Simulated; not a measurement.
# MgAl2Si2 (P-3m1): test of the smearing width, by script

A script is to give a test of the smearing width; the system is MgAl2Si2 (P-3m1).

All numbers are computed with the Python package of the program. Level of theory: DFT PBEsol, plane waves, PAW.

## 1. The structure

The structure is trigonal, space group P-3m1 (No. 164). Conventional cell: a = 4.083 Å, b = 4.083 Å, c = 6.679 Å, α = 90.00°, β = 90.00°, γ = 120.00°. Around Mg (site symmetry -3m) lie 6 Si at 2.86 Å. Around Al (site symmetry 3m) lie 4 Si at 2.49 to 2.61 Å. Si (site symmetry 3m) is surrounded by 4 Al at 2.49 to 2.61 Å and 3 Mg at 2.86 Å.

The script reads mgal2si2.xyz:

```xyz
5
Lattice="4.08337656 0.0 0.0 -2.04168828 3.53630784 0.0 0.0 0.0 6.679463" Properties=species:S:1:pos:R:3 pbc="T T T"
Mg    0.00000000    0.00000000    0.00000000
Al   -0.00000002    2.35753857    4.23946853
Al    2.04168830    1.17876927    2.43999447
Si   -0.00000002    2.35753857    1.62755135
Si    2.04168830    1.17876927    5.05191165
```

## 2. Script

Contents of smear.py:

```python
# -*- coding: utf-8 -*-
import warnings

import dft as az
import matplotlib.pyplot as plt

FUNCTIONAL = 'pbesol'
KGRID = (7, 7, 4)
TOLERANCE = 1e-10

warnings.simplefilter('ignore', az.DeckWarning)

structure = az.Crystal.from_extxyz('mgal2si2.xyz')

setup = (
    structure.calculation()
    .functional(FUNCTIONAL)
    .kpoints(*KGRID, center='gamma')
    .scf(tolerance=TOLERANCE)
    .forces()
    .stress()
)

rows = []
for value in [0.3, 0.2, 0.1, 0.05]:
    r = setup.occupations('methfessel_paxton', width=value).run(threads=1).report
    rows.append((value, r['free_energy_ev'] / len(r['lattice']['sites']), r['n_iterations'], sum(r['stress_gpa'][i][i] for i in range(3)) / 3, max(abs(f) for row in r['forces_ev_ang'] for f in row), r['n_kpoints']))

print('  width (eV)   F/atom (eV)    iterations       P (GPa)  max component (eV/A)      k-points')
for row in rows:
    print(f'{str(row[0]):>12s}  {row[1]:12.5f}  {row[2]:12d}  {row[3]:12.3f}  {row[4]:20.4f}  {row[5]:12d}')

for row in rows[:-1]:
    shift = 1000 * (row[1] - rows[-1][1])
    print(f'{row[0]}: {shift:+.2f} meV/atom' + ('  (within 2 meV)' if abs(shift) < 2 else ''))
plt.figure(figsize=(4.5, 3))
plt.plot([str(row[0]) for row in rows], [1000 * (row[1] - rows[-1][1]) for row in rows], 'o-')
plt.xlabel('width (eV)')
plt.ylabel('F - F(last) (meV/atom)')
plt.tight_layout()
plt.savefig('smear.png', dpi=100)
```

## 3. What the engine is handed

The engine receives this input (first run):

```yaml
crystal:
  lattice:
    - [4.08337656, 0.0, 0.0]
    - [-2.04168828, 3.53630784, 0.0]
    - [0.0, 0.0, 6.679463]
  atoms:
    - { symbol: Mg, position: [0.0, 0.0, 0.0] }
    - { symbol: Al, position: [0.33333332984933006, 0.6666666694944747, 0.6347020007446706] }
    - { symbol: Al, position: [0.66666667015067, 0.3333333305055252, 0.3652979992553293] }
    - { symbol: Si, position: [0.33333332984933006, 0.6666666694944747, 0.24366499971629457] }
    - { symbol: Si, position: [0.66666667015067, 0.3333333305055252, 0.7563350002837055] }
kpoints:
  mp_grid:
    grid: [7, 7, 4]
    shift: [0.0, 0.0, 0.0]
hamiltonian:
  xc: pbesol
scf:
  convergence:
    dr2_threshold: 1.0e-10
  occupations:
    method: methfessel_paxton
    width: 0.3
output:
  forces: true
  stress: true
```

## 4. Running it

On the command line:

```
$ python smear.py
```

Output:

```text
  width (eV)   F/atom (eV)    iterations       P (GPa)  max component (eV/A)      k-points
         0.3    -840.83382             9        -1.500                0.0439            28
         0.2    -840.83372             9        -1.527                0.0471            28
         0.1    -840.83367             9        -1.534                0.0479            28
        0.05    -840.83357             9        -1.534                0.0474            28
0.3: -0.25 meV/atom  (within 2 meV)
0.2: -0.15 meV/atom  (within 2 meV)
0.1: -0.10 meV/atom  (within 2 meV)
```

Run time: 15 s. Hardware: 1 thread of Arm Neoverse V1, shared host; peak memory 0.46 GiB.

## 5. What changed from run to run

The engine's inputs for the other runs:

Run 2, against run 1:

```diff
@@ -23 +23 @@
-    width: 0.3
+    width: 0.2
```

Run 3, against run 1:

```diff
@@ -23 +23 @@
-    width: 0.3
+    width: 0.1
```

Run 4, against run 1:

```diff
@@ -23 +23 @@
-    width: 0.3
+    width: 0.05
```

## 6. What each run gave

From the records of these 4 runs:

```tsv
run	width (eV)	energy from run 4 (meV/atom)	the same at zero width (meV/atom)	pressure (GPa)	SCF cycles	CPU time (s)
1	0.3	-0.25	-0.17	-1.50	9	3.5
2	0.2	-0.15	-0.15	-1.53	9	3.2
3	0.1	-0.10	-0.08	-1.53	9	3.2
4	0.05	0.00	0.00	-1.53	9	3.1
```

Energies are free energies F = E - TS of the smeared occupations. 

## 7. Results

| quantity | value |
| --- | --- |
| runs compared | 4 |
| last run but one, from the last | -0.10 meV/atom |
| within 5 meV/atom of the last run from | 0.3 |

From width 0.3 eV on, the energy stays within 1 meV/atom of the last run. The last run is only the end of the list, not the zero-width limit. F spreads over 0.2 meV/atom, the estimate for zero width over 0.2. Notes:
- The mesh is modest for a metal, so energies can be off by several to tens of meV an atom and pressures by half a GPa or more; differences at equal mesh fare better.
- The narrowest width needs the finest mesh, so the last row is no converged reference.
- Pressure is positive in compression.
- The structure comes from a database of computed cells and needn't be a stable or known phase.
